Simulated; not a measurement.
**BeGe (triplet): wave-function methods side by side at distance Ge1–Be2 = 4.790 Å, cc-pVDZ**

How much of the correlation energy of BeGe (triplet) does each wave-function method recover here?

Method: cc-pVDZ, core rule «outside noble gas», up to 15 orbitals frozen; program: unnamed code, Gaussian basis.

Plan: UHF; CCSD(T) on ROHF; CCSD(T) on UHF; BCCD(T) on ROHF; CISD as a restricted active space (open shells left free, so some higher excitations enter); CCSDT(Q) on ROHF; CCSDT(Q) on UHF; CASSCF and MRCISD+Q, 4 electrons in 4 orbitals; CASSCF and NEVPT2, 4 electrons in 4 orbitals; CASSCF and MRCISD+Q, 6 electrons in 8 orbitals; CASSCF and NEVPT2, 6 electrons in 8 orbitals; Full CI.

22 further runs of the same task are left out: 4 for a known fault of the program, 15 that didn't finish, 3 set aside as unsound or not needed. Runs told in other sessions of the task aren't counted.

## (1) What is computed

The geometry derives from a PBE0/def2-TZVP stationary point (not a proven minimum). One bond is set to the value named and the two fragments are kept rigid. No spin-orbit coupling is included. The filled d shell of Ge may be among the frozen orbitals whatever the setting's name suggests.

2 atoms, charge 0, spin multiplicity 3.

Atoms are counted from 1 here; the program's logs count them from 0.

No contacts short enough for the rule that draws bonds.

In the tables R marks a restricted open-shell determinant and U an unrestricted one; 'pair' is the active space of 4 electrons in 4 orbitals; 'valence' is the active space of 6 electrons in 8 orbitals; energies count from the table's Hartree-Fock row.

## (2) UHF

Contents of in.yaml:

```yaml
crystal:
  periodic: [false, false, false]
  atoms:
    - {symbol: Ge, position_ang: [0.000000, 0.000000, 0.000000]}
    - {symbol: Be, position_ang: [0.000000, 0.000000, 4.790000]}
basis:
  gaussian: {orbitals: cc-pVDZ}
magnetization: {spin_polarized: true, initial_magnetization: 2}
hamiltonian: {xc: hf}
output: {orbitals: {seedname: orbitals}}
```

On the command line:

```sh
dft run in.yaml --threads 1 --pin off --events-out ev --progress --plain --max-ram 2393MiB
```

Log:

```text
Functional definition: HF
  name "HF"
  cite "Fock, Z. Phys. 61, 126 (1930) doi:10.1007/BF01340294"
  parent pbe
  exchange = exact_x
  correlation = 0
459 factors; integrals over basis functions are off by at most 2.3e-4 eV
mean field evaluation 1: about -56867.8626 eV, gradient 3.8e0 eV
mean field evaluation 2: about -56867.8644 eV, gradient 3.8e0 eV
mean field evaluation 4: about -56868.0914 eV, gradient 2.2e-1 eV
mean field evaluation 8: about -56868.0928 eV, gradient 4.1e-2 eV
mean field evaluation 16: about -56868.1042 eV, gradient 1.6e-1 eV
mean field evaluation 32: about -56868.1058 eV, gradient 4.6e-2 eV
mean field evaluation 64: about -56868.1076 eV, gradient 3.9e-2 eV
mean field evaluation 96: about -56868.1053 eV, gradient 7.4e-3 eV
mean field evaluation 128: about -56868.0832 eV, gradient 4.1e-1 eV
mean field evaluation 160: about -56867.8326 eV, gradient 1.9e0 eV
mean field evaluation 192: about -56868.1054 eV, gradient 5.6e-3 eV
mean field evaluation 224: about -56867.3408 eV, gradient 5.9e0 eV
mean field evaluation 256: about -56868.0987 eV, gradient 3.9e-2 eV
mean field evaluation 288: about -56866.4946 eV, gradient 5.5e0 eV
mean field evaluation 320: about -56868.0598 eV, gradient 8.1e-1 eV
mean field evaluation 352: about -56868.0908 eV, gradient 7.1e-6 eV
mean field evaluation 384: about -56868.1031 eV, gradient 5.7e-2 eV
mean field evaluation 416: about -56868.0929 eV, gradient 4.2e-2 eV
mean field evaluation 448: about -56868.0893 eV, gradient 8.6e-2 eV
mean field -56868.11504953 eV, -2089.8646814775 hartree, gradient 2.6e-6 eV, S^2 2.155942; 12 other end points of the search recorded, 0 dependent functions left out
reference -56868.11504953 eV, -2089.8646814775 hartree; 19, 17 occupied and 22, 24 virtual orbitals, 459 factors
Total energy: -56868.11504953 eV, -2089.8646814775 hartree
```

It took 3.9 s on 1 thread of Arm Neoverse V1, shared host.

From the report: ⟨S²⟩ of the determinant 2.156 (pure triplet: 2.00).

## (3) CCSD(T) on ROHF

Contents of in.yaml:

```yaml
crystal:
  periodic: [false, false, false]
  atoms:
    - {symbol: Ge, position_ang: [0.000000, 0.000000, 0.000000]}
    - {symbol: Be, position_ang: [0.000000, 0.000000, 4.790000]}
basis:
  gaussian: {orbitals: cc-pVDZ}
magnetization: {spin_polarized: false, initial_magnetization: 2}
correlation: {method: ccsd_t, electrons: outside_noble_gas}
output: {forces: true}
```

Launched as before.

Log, cut to the lines that bear on the results:

```text
Functional definition: HF
  name "HF"
  cite "Fock, Z. Phys. 61, 126 (1930) doi:10.1007/BF01340294"
  parent pbe
[...]
459 factors; integrals over basis functions are off by at most 2.3e-4 eV
[...]
mean field -56868.00859320 eV, -2089.8607692795 hartree, gradient 1.9e-6 eV, S^2 2.000000; 14 other end points of the search recorded, 0 dependent functions left out
[...]
determinant -56868.00859320 eV, -2089.8607692795 hartree, with singles and doubles -56870.84127247 eV, -2089.9648683226 hartree
determinant -56867.99948286 eV, -2089.8604344807 hartree, with singles and doubles -56870.83486731 eV, -2089.9646329374 hartree
determinant -56864.85195623 eV, -2089.7447650103 hartree, with singles and doubles -56867.03843104 eV, -2089.8251164775 hartree
determinant -56864.83037952 eV, -2089.7439720811 hartree, with singles and doubles -56867.02626251 eV, -2089.8246692924 hartree
[...]
determinant -56867.99948286 eV, -2089.8604344807 hartree, with singles and doubles -56870.83485635 eV, -2089.9646325345 hartree
15 core orbitals not correlated: weight in the atoms' cores, before any rotation towards them, 1.000 or more for the frozen orbitals, at most 0.000 for the correlated occupied ones
reference -56868.00859320 eV, -2089.8607692795 hartree; 4, 2 occupied and 22, 24 virtual orbitals, 459 factors
second order -1.83004038 eV of doubles, -0.05338752 eV of singles
cycle   1  -2.83204555 eV  change    4.9e-7 eV  update   2.3e-6
[...]
cycle   4  -2.83204476 eV  change   -2.6e-9 eV  update   2.3e-9
perturbative correction -0.02338117 eV, -0.0008592420 hartree
[...]
Total energy: -56870.86401912 eV, -2089.9657042467 hartree
Atom 0 at     0.000000     0.000000     0.000000 Å, force     0.000000     0.000000     0.021049 eV/Å
Atom 1 at     0.000000     0.000000     4.790000 Å, force    -0.000000    -0.000000    -0.021049 eV/Å
Dipole moment:     0.000000     0.000000     0.034119 e Å
```

It took 10 s on 1 thread of Arm Neoverse V1, shared host.

From the report: correlation -2.8554 eV; T1 0.019; largest double amplitude 0.14.

## (4) CCSD(T) on UHF

in.yaml: that of step 3 with these lines changed.

```diff
@@ -7,3 +7,3 @@
   gaussian: {orbitals: cc-pVDZ}
-magnetization: {spin_polarized: false, initial_magnetization: 2}
+magnetization: {spin_polarized: true, initial_magnetization: 2}
 correlation: {method: ccsd_t, electrons: outside_noble_gas}
```

Same command.

Log, cut to the lines that bear on the results:

```text
Functional definition: HF
  name "HF"
  cite "Fock, Z. Phys. 61, 126 (1930) doi:10.1007/BF01340294"
  parent pbe
[...]
459 factors; integrals over basis functions are off by at most 2.3e-4 eV
[...]
mean field -56868.11504953 eV, -2089.8646814775 hartree, gradient 7.5e-7 eV, S^2 2.155942; 40 other end points of the search recorded, 0 dependent functions left out
determinant -56868.11504953 eV, -2089.8646814775 hartree, with singles and doubles -56870.84987322 eV, -2089.9651843944 hartree
determinant -56868.11097141 eV, -2089.8645316091 hartree, with singles and doubles -56870.85009186 eV, -2089.9651924292 hartree
determinant -56868.10539363 eV, -2089.8643266298 hartree, with singles and doubles -56870.84109908 eV, -2089.9648619505 hartree
determinant -56868.09075098 eV, -2089.8637885223 hartree, with singles and doubles -56870.84137191 eV, -2089.9648719771 hartree
[...]
determinant -56868.09067919 eV, -2089.8637858840 hartree, with singles and doubles -56870.84622747 eV, -2089.9650504155 hartree
15 core orbitals not correlated: weight in the atoms' cores, before any rotation towards them, 1.000 or more for the frozen orbitals, at most 0.000 for the correlated occupied ones
reference -56868.11097141 eV, -2089.8645316091 hartree; 4, 2 occupied and 22, 24 virtual orbitals, 459 factors
second order -1.70058464 eV of doubles, -0.00000000 eV of singles
cycle   1  -2.74090009 eV  change    5.8e-7 eV  update   3.4e-6
[...]
cycle   5  -2.74089883 eV  change   9.6e-10 eV  update   1.9e-9
perturbative correction -0.02142676 eV, -0.0007874188 hartree
[...]
Total energy: -56870.87329699 eV, -2089.9660452021 hartree
Atom 0 at     0.000000     0.000000     0.000000 Å, force     0.000000     0.000000     0.020948 eV/Å
Atom 1 at     0.000000     0.000000     4.790000 Å, force    -0.000000    -0.000000    -0.020948 eV/Å
Dipole moment:    -0.000000     0.000000     0.034147 e Å
```

Run time: 18 s. Hardware: 1 thread of Arm Neoverse V1, shared host.

From the report: ⟨S²⟩ of the determinant 2.143 (pure triplet: 2.00); correlation -2.7623 eV; T1 0.064; largest double amplitude 0.14.

## (5) BCCD(T) on ROHF

Contents of in.yaml:

```yaml
crystal:
  periodic: [false, false, false]
  atoms:
    - {symbol: Ge, position_ang: [0.000000, 0.000000, 0.000000]}
    - {symbol: Be, position_ang: [0.000000, 0.000000, 4.790000]}
basis:
  gaussian: {orbitals: cc-pVDZ}
magnetization: {spin_polarized: false, initial_magnetization: 2}
correlation: {method: bccd_t, electrons: outside_noble_gas}
```

Launched as before.

Log, cut to the lines that bear on the results:

```text
Functional definition: HF
  name "HF"
  cite "Fock, Z. Phys. 61, 126 (1930) doi:10.1007/BF01340294"
  parent pbe
[...]
459 factors; integrals over basis functions are off by at most 2.3e-4 eV
[...]
mean field -56868.00859320 eV, -2089.8607692795 hartree, gradient 1.9e-6 eV, S^2 2.000000; 14 other end points of the search recorded, 0 dependent functions left out
[...]
determinant -56868.00859320 eV, -2089.8607692795 hartree, with singles and doubles -56870.84127247 eV, -2089.9648683226 hartree
determinant -56867.99948286 eV, -2089.8604344807 hartree, with singles and doubles -56870.83486731 eV, -2089.9646329374 hartree
determinant -56864.85195623 eV, -2089.7447650103 hartree, with singles and doubles -56867.03843104 eV, -2089.8251164775 hartree
determinant -56864.83037952 eV, -2089.7439720811 hartree, with singles and doubles -56867.02626251 eV, -2089.8246692924 hartree
[...]
determinant -56864.65988006 eV, -2089.7377063413 hartree, with singles and doubles -56866.91007062 eV, -2089.8203993192 hartree
determinant -56868.00859320 eV, -2089.8607692795 hartree, with singles and doubles -56870.84063924 eV, -2089.9648450519 hartree
determinant -56867.99948286 eV, -2089.8604344807 hartree, with singles and doubles -56870.83485635 eV, -2089.9646325345 hartree
15 core orbitals not correlated: weight in the atoms' cores, before any rotation towards them, 1.000 or more for the frozen orbitals, at most 0.000 for the correlated occupied ones
reference -56868.00859320 eV, -2089.8607692795 hartree; 4, 2 occupied and 22, 24 virtual orbitals, 459 factors
second order -1.83004038 eV of doubles, -0.05338752 eV of singles
cycle   1  -2.83466019 eV  change   -2.6e-3 eV  update   1.4e-3
[...]
cycle   7  -2.83330232 eV  change   -1.4e-8 eV  update   6.8e-6
perturbative correction -0.02225474 eV, -0.0008178466 hartree
Total energy: -56870.86415026 eV, -2089.9657090658 hartree
```

Run time: 8.5 s. Hardware: 1 thread of Arm Neoverse V1, shared host.

From the report: correlation -2.8556 eV; largest double amplitude 0.13.

## (6) CISD as a restricted active space (open shells left free, so some higher excitations enter)

in.yaml: that of step 5 with these lines changed.

```diff
@@ -8,2 +8,2 @@
 magnetization: {spin_polarized: false, initial_magnetization: 2}
-correlation: {method: bccd_t, electrons: outside_noble_gas}
+correlation: {active_space: {ras: {orbitals: [2, 2, 22], electrons: 6, max_holes: 2, max_particles: 2}, fixed_orbitals: true}}
```

Launched as before.

Log:

```text
Functional definition: HF
  name "HF"
  cite "Fock, Z. Phys. 61, 126 (1930) doi:10.1007/BF01340294"
  parent pbe
  exchange = exact_x
  correlation = 0
459 factors; integrals over basis functions are off by at most 2.3e-4 eV
mean field evaluation 1: about -56867.7689 eV, gradient 3.4e0 eV
mean field evaluation 2: about -56867.7706 eV, gradient 3.4e0 eV
mean field evaluation 4: about -56867.9981 eV, gradient 3.2e-1 eV
mean field evaluation 8: about -56867.9995 eV, gradient 4.4e-5 eV
mean field evaluation 16: about -56868.0010 eV, gradient 4.9e-2 eV
mean field evaluation 32: about -56867.1515 eV, gradient 5.4e0 eV
mean field evaluation 64: about -56868.0013 eV, gradient 8.4e-1 eV
mean field evaluation 96: about -56867.9995 eV, gradient 9.1e-4 eV
mean field -56868.00859320 eV, -2089.8607692795 hartree, gradient 1.9e-6 eV, S^2 2.000000; 8 other end points of the search recorded, 0 dependent functions left out
reference -56868.00859320 eV, -2089.8607692795 hartree; 19, 17 occupied and 22, 24 virtual orbitals, 459 factors
state -56870.64822578 eV, -2089.9577739874 hartree
Total energy: -56870.64822578 eV, -2089.9577739874 hartree
```

Run time: 1.7 s. Hardware: 1 thread of Arm Neoverse V1, shared host.

From the report: 5,020 determinants.

## (7) CCSDT(Q) on ROHF

in.yaml: that of step 6 with these lines changed.

```diff
@@ -8,2 +8,2 @@
 magnetization: {spin_polarized: false, initial_magnetization: 2}
-correlation: {active_space: {ras: {orbitals: [2, 2, 22], electrons: 6, max_holes: 2, max_particles: 2}, fixed_orbitals: true}}
+correlation: {method: ccsdt_q, electrons: outside_noble_gas}
```

Same command.

Log, cut to the lines that bear on the results:

```text
Functional definition: HF
  name "HF"
  cite "Fock, Z. Phys. 61, 126 (1930) doi:10.1007/BF01340294"
  parent pbe
[...]
736 factors; integrals over basis functions are off by at most 1.5e-7 eV
[...]
mean field -56868.00860794 eV, -2089.8607698212 hartree, gradient 4.5e-10 eV, S^2 2.000000; 14 other end points of the search recorded, 0 dependent functions left out
[...]
determinant -56868.00860794 eV, -2089.8607698212 hartree, with singles and doubles -56870.84135840 eV, -2089.9648714806 hartree
determinant -56867.99949524 eV, -2089.8604349356 hartree, with singles and doubles -56870.83495215 eV, -2089.9646360549 hartree
determinant -56864.85207925 eV, -2089.7447695312 hartree, with singles and doubles -56867.03854894 eV, -2089.8251208104 hartree
determinant -56864.83049736 eV, -2089.7439764114 hartree, with singles and doubles -56867.02640107 eV, -2089.8246743844 hartree
[...]
determinant -56864.65999844 eV, -2089.7377106917 hartree, with singles and doubles -56866.91018334 eV, -2089.8204034615 hartree
determinant -56868.00860794 eV, -2089.8607698212 hartree, with singles and doubles -56870.84072528 eV, -2089.9648482136 hartree
determinant -56867.99949524 eV, -2089.8604349356 hartree, with singles and doubles -56870.83494021 eV, -2089.9646356163 hartree
15 core orbitals not correlated: weight in the atoms' cores, before any rotation towards them, 1.000 or more for the frozen orbitals, at most 0.000 for the correlated occupied ones
reference -56868.00860794 eV, -2089.8607698212 hartree; 4, 2 occupied and 22, 24 virtual orbitals, 736 factors
second order -1.83009230 eV of doubles, -0.05338753 eV of singles
cycle   1  -2.45123349 eV  change   -5.7e-1 eV  update   9.0e-2
[...]
cycle  21  -2.86369121 eV  change    1.2e-7 eV  update   6.8e-7
perturbative correction -0.00088509 eV, -0.0000325264 hartree
Total energy: -56870.87318425 eV, -2089.9660410587 hartree
```

Wall time 14 s (1 thread of Arm Neoverse V1, shared host).

From the report: correlation -2.8646 eV; T1 0.019; largest double amplitude 0.14.

## (8) CCSDT(Q) on UHF

in.yaml: that of step 7 with these lines changed.

```diff
@@ -7,3 +7,3 @@
   gaussian: {orbitals: cc-pVDZ}
-magnetization: {spin_polarized: false, initial_magnetization: 2}
+magnetization: {spin_polarized: true, initial_magnetization: 2}
 correlation: {method: ccsdt_q, electrons: outside_noble_gas}
```

Same command.

Log, cut to the lines that bear on the results:

```text
Functional definition: HF
  name "HF"
  cite "Fock, Z. Phys. 61, 126 (1930) doi:10.1007/BF01340294"
  parent pbe
[...]
736 factors; integrals over basis functions are off by at most 1.5e-7 eV
[...]
mean field -56868.11508458 eV, -2089.8646827656 hartree, gradient 1.9e-8 eV, S^2 2.156037; 41 other end points of the search recorded, 0 dependent functions left out
determinant -56868.11508458 eV, -2089.8646827656 hartree, with singles and doubles -56870.84996050 eV, -2089.9651876019 hartree
determinant -56868.11098951 eV, -2089.8645322745 hartree, with singles and doubles -56870.85017883 eV, -2089.9651956252 hartree
determinant -56868.10540987 eV, -2089.8643272264 hartree, with singles and doubles -56870.84118469 eV, -2089.9648650967 hartree
determinant -56868.09077196 eV, -2089.8637892933 hartree, with singles and doubles -56870.84145462 eV, -2089.9648750163 hartree
[...]
determinant -56868.10540987 eV, -2089.8643272264 hartree, with singles and doubles -56870.84619569 eV, -2089.9650492474 hartree
determinant -56868.09077196 eV, -2089.8637892933 hartree, with singles and doubles -56870.84627909 eV, -2089.9650523125 hartree
determinant -56868.09069643 eV, -2089.8637865174 hartree, with singles and doubles -56870.84631147 eV, -2089.9650535022 hartree
15 core orbitals not correlated: weight in the atoms' cores, before any rotation towards them, 1.000 or more for the frozen orbitals, at most 0.000 for the correlated occupied ones
reference -56868.11098951 eV, -2089.8645322745 hartree; 4, 2 occupied and 22, 24 virtual orbitals, 736 factors
second order -1.70059211 eV of doubles, -0.00000000 eV of singles
cycle   1  -2.23513521 eV  change   -5.3e-1 eV  update   9.2e-2
[...]
cycle  22  -2.77016542 eV  change   -3.5e-8 eV  update   7.0e-7
perturbative correction -0.00087361 eV, -0.0000321047 hartree
Total energy: -56870.88202854 eV, -2089.9663660806 hartree
```

Wall time 23 s (1 thread of Arm Neoverse V1, shared host).

From the report: ⟨S²⟩ of the determinant 2.143 (pure triplet: 2.00); correlation -2.7710 eV; T1 0.064; largest double amplitude 0.14.

## (9) CASSCF and MRCISD+Q, 4 electrons in 4 orbitals

Contents of in.yaml:

```yaml
crystal:
  periodic: [false, false, false]
  atoms:
    - {symbol: Ge, position_ang: [0.000000, 0.000000, 0.000000]}
    - {symbol: Be, position_ang: [0.000000, 0.000000, 4.790000]}
basis:
  gaussian: {orbitals: cc-pVDZ}
magnetization: {spin_polarized: false, initial_magnetization: 2}
correlation: {method: fic_mrcisd_q, electrons: outside_noble_gas, active_space: {window: {electrons: 4, orbitals: 4}}}
```

Launched as before.

Log, cut to the lines that bear on the results:

```text
Functional definition: HF
  name "HF"
  cite "Fock, Z. Phys. 61, 126 (1930) doi:10.1007/BF01340294"
  parent pbe
[...]
459 factors; integrals over basis functions are off by at most 2.3e-4 eV
[...]
mean field -56868.00859320 eV, -2089.8607692795 hartree, gradient 1.9e-6 eV, S^2 2.000000; 8 other end points of the search recorded, 0 dependent functions left out
reference -56868.00859320 eV, -2089.8607692795 hartree; 19, 17 occupied and 22, 24 virtual orbitals, 459 factors
state -56868.49561441 eV, -2089.8786669787 hartree
contracted CI cycle   1: correlation 0.00000000 eV, 0.0000000000 hartree, residual 7.80e0 eV
contracted CI cycle   2: correlation -2.02879408 eV, -0.0745568073 hartree, residual 1.65e0 eV
contracted CI cycle   3: correlation -2.17786121 eV, -0.0800349232 hartree, residual 7.02e-1 eV
contracted CI cycle   4: correlation -2.19822198 eV, -0.0807831678 hartree, residual 1.90e-1 eV
[...]
contracted CI cycle   3: correlation -2.35328570 eV, -0.0864816542 hartree, residual 4.26e-1 eV
contracted CI cycle   4: correlation -2.35882815 eV, -0.0866853357 hartree, residual 1.43e-1 eV
contracted CI cycle   5: correlation -2.35940304 eV, -0.0867064624 hartree, residual 3.46e-2 eV
contracted CI cycle   6: correlation -2.35944675 eV, -0.0867080687 hartree, residual 8.37e-3 eV
contracted CI cycle   7: correlation -2.35944976 eV, -0.0867081792 hartree, residual 2.92e-3 eV
contracted CI cycle   8: correlation -2.35945005 eV, -0.0867081900 hartree, residual 1.15e-3 eV
contracted CI cycle   9: correlation -2.35945009 eV, -0.0867081916 hartree, residual 3.99e-4 eV
state -56868.34003598 eV, -2089.8729495768 hartree; corrected -56870.98948337 eV, -2089.9703149726 hartree
state -56868.34003598 eV, -2089.8729495768 hartree; corrected -56870.98948337 eV, -2089.9703149726 hartree
WARN: the results are in doubt because another end's mean lies 0.156 eV lower, and its corrected mean 0.070 eV higher
Total energy: -56870.98948337 eV, -2089.9703149726 hartree
In doubt: another end's mean lies 0.156 eV lower, and its corrected mean 0.070 eV higher
```

Run time: 4.4 s. Hardware: 1 thread of Arm Neoverse V1, shared host.

From the report: 10 determinants; active occupations 1.97, 1.00, 1.00, 0.03. The program marks this result as in doubt; its last lines say why.

## (10) CASSCF and NEVPT2, 4 electrons in 4 orbitals

in.yaml: that of step 9 with these lines changed.

```diff
@@ -8,2 +8,2 @@
 magnetization: {spin_polarized: false, initial_magnetization: 2}
-correlation: {method: fic_mrcisd_q, electrons: outside_noble_gas, active_space: {window: {electrons: 4, orbitals: 4}}}
+correlation: {method: sc_nevpt2, electrons: outside_noble_gas, active_space: {window: {electrons: 4, orbitals: 4}}}
```

Same command.

Log, cut to the lines that bear on the results:

```text
Functional definition: HF
  name "HF"
  cite "Fock, Z. Phys. 61, 126 (1930) doi:10.1007/BF01340294"
  parent pbe
[...]
459 factors; integrals over basis functions are off by at most 2.3e-4 eV
[...]
mean field -56868.00859320 eV, -2089.8607692795 hartree, gradient 1.9e-6 eV, S^2 2.000000; 8 other end points of the search recorded, 0 dependent functions left out
reference -56868.00859320 eV, -2089.8607692795 hartree; 19, 17 occupied and 22, 24 virtual orbitals, 459 factors
state -56868.49561441 eV, -2089.8786669787 hartree
state -56868.49561441 eV, -2089.8786669787 hartree; corrected -56869.98306540 eV, -2089.9333297945 hartree
state -56868.34003598 eV, -2089.8729495768 hartree
state -56868.34003598 eV, -2089.8729495768 hartree; corrected -56870.03759162 eV, -2089.9353335960 hartree
state -56868.34003598 eV, -2089.8729495768 hartree; corrected -56870.03759162 eV, -2089.9353335960 hartree
WARN: the results are in doubt because another end's mean lies 0.156 eV lower, and its corrected mean 0.055 eV higher
Total energy: -56870.03759162 eV, -2089.9353335960 hartree
In doubt: another end's mean lies 0.156 eV lower, and its corrected mean 0.055 eV higher
```

It took 4.1 s on 1 thread of Arm Neoverse V1, shared host.

From the report: 10 determinants; active occupations 1.97, 1.00, 1.00, 0.03. The program marks this result as in doubt; its last lines say why.

(Part 1 of 2 ends here.)
